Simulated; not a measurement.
# Ta3Os (Fm-3m): comparison of functionals at one structure, by script

How far apart do the functionals lie for Ta3Os (Fm-3m) at one structure? Aim: a comparison of functionals at one structure, for Ta3Os (Fm-3m), run from a script.

Computed with the Python package of the program. The levels of theory stand in the script.

## Step 1: The structure

It takes space group Fm-3m (No. 225, cubic). The conventional cell has a = 6.446 Å, b = 6.446 Å, c = 6.446 Å, α = 90.00°, β = 90.00°, γ = 90.00°. Around Ta (site symmetry -43m) lie 4 Ta at 2.79 Å and 4 Os at 2.79 Å. Ta (site symmetry m-3m) has 8 Ta at 2.79 Å as nearest neighbours. Os (site symmetry m-3m) has 8 Ta at 2.79 Å as nearest neighbours.

No structure file is read: the coordinates are typed or built in the script.

## Step 2: Script

The input, ta3os.py:

```python
'''Functional comparison for Ta3Os (totals differ with the potentials too).'''

import dft as az
from pymatgen.core import Lattice, Structure
from pymatgen.io.ase import AseAtomsAdaptor

pmg_structure = Structure(
    Lattice([(0.0, 3.22282, 3.22282), (3.22282, 0.0, 3.22282), (3.22282, 3.22282, 0.0)]),
    ['Ta', 'Ta', 'Ta', 'Os'],
    [
        (0.25, 0.25, 0.25),
        (0.75, 0.75, 0.75),
        (0.5, 0.5, 0.5),
        (0.0, 0.0, 0.0),
    ],
)
xtal = az.Crystal.from_ase(AseAtomsAdaptor.get_atoms(pmg_structure))

base = (
    xtal.calculation()
    .basis(550)
    .kpoints(spacing=0.32)
    .occupations('Methfessel-Paxton', width=0.05)
    .forces()
    .stress()
)

rows = []
for value in ['lda', 'pbesol', 'blyp']:
    report = base.functional(value).run(threads=1, pin='off').report
    rows.append((value, report['free_energy_ev'] / len(report['lattice']['sites']), report['n_iterations'], sum(report['stress_gpa'][i][i] for i in range(3)) / 3, max(abs(f) for row in report['forces_ev_ang'] for f in row), report['n_kpoints']))

print('  functional   F/atom (eV)    iterations       P (GPa)  max component (eV/A)      k-points')
for row in rows:
    print(f'{str(row[0]):>12s}  {row[1]:12.5f}  {row[2]:12d}  {row[3]:12.3f}  {row[4]:20.4f}  {row[5]:12d}')
```

## Step 3: What the engine is handed

The package turns the script's settings into the engine's input (first run):

```yaml
crystal:
  lattice:
    - [0.0, 3.22282, 3.22282]
    - [3.22282, 0.0, 3.22282]
    - [3.22282, 3.22282, 0.0]
  atoms:
    - { symbol: Ta, position: [0.25, 0.25, 0.25] }
    - { symbol: Ta, position: [0.75, 0.75, 0.75] }
    - { symbol: Ta, position: [0.5, 0.5, 0.5] }
    - { symbol: Os, position: [0.0, 0.0, 0.0] }
basis:
  ecutwfc: 550.0
kpoints:
  mp_grid:
    kspacing: 0.32
hamiltonian:
  xc: lda
scf:
  occupations:
    method: methfessel_paxton
    width: 0.05
output:
  forces: true
  stress: true
```

## Step 4: Launch

Command:

```sh
> python ta3os.py
```

What it wrote:

```text
  functional   F/atom (eV)    iterations       P (GPa)  max component (eV/A)      k-points
         lda  -10041.82642             6       -10.401                0.0000            16
      pbesol  -10167.89819             6        -5.067                0.0000            16
        blyp  -10319.67778             6        11.172                0.0000            16
```

It took 9.4 s on 1 thread of Arm Neoverse V1, shared host; peak memory 0.51 GiB.

## Step 5: Inputs of later runs

The engine's inputs for the other runs:

Run 2, against run 1:

```diff
@@ -17 +17 @@
-  xc: lda
+  xc: pbesol
```

Run 3, against run 1:

```diff
@@ -17 +17 @@
-  xc: lda
+  xc: blyp
```

## Step 6: Run by run

The 3 runs, in the order started:

```tsv
run	functional	energy (eV/atom)	pressure (GPa)	SCF cycles	CPU time (s)
1	lda	-10041.8264	-10.40	6	2.4
2	pbesol	-10167.8982	-5.07	6	2.5
3	blyp	-10319.6778	11.17	6	2.9
```

Energies are free energies F = E - TS of the smeared occupations. Totals hang on method, basis and potentials, so only like runs compare.

## Step 7: Outcome

| quantity | value |
| --- | --- |
| runs compared | 3 |
| pressure at this cell | -10.4 (lda) to 11.2 GPa (blyp) |

From lowest to highest: LDA (-10.4 GPa), PBEsol (-5.1 GPa) and BLYP (11.2 GPa). At a fixed cell a lower pressure usually means a smaller equilibrium volume, so LDA prefers the smallest cell and BLYP the largest. Notes:
- The mesh is modest for a metal, so energies can be off by several to tens of meV an atom and pressures by half a GPa or more; differences at equal mesh fare better.
- Forces vanish by symmetry here and test nothing.
- Pressure is positive in compression.
- Spin-orbit coupling, which matters for elements this heavy, is left out.
- The structure comes from a database of computed cells and needn't be a stable or known phase.
- Total energies of different functionals can't be compared; pressures, moments and gaps at this one structure can.
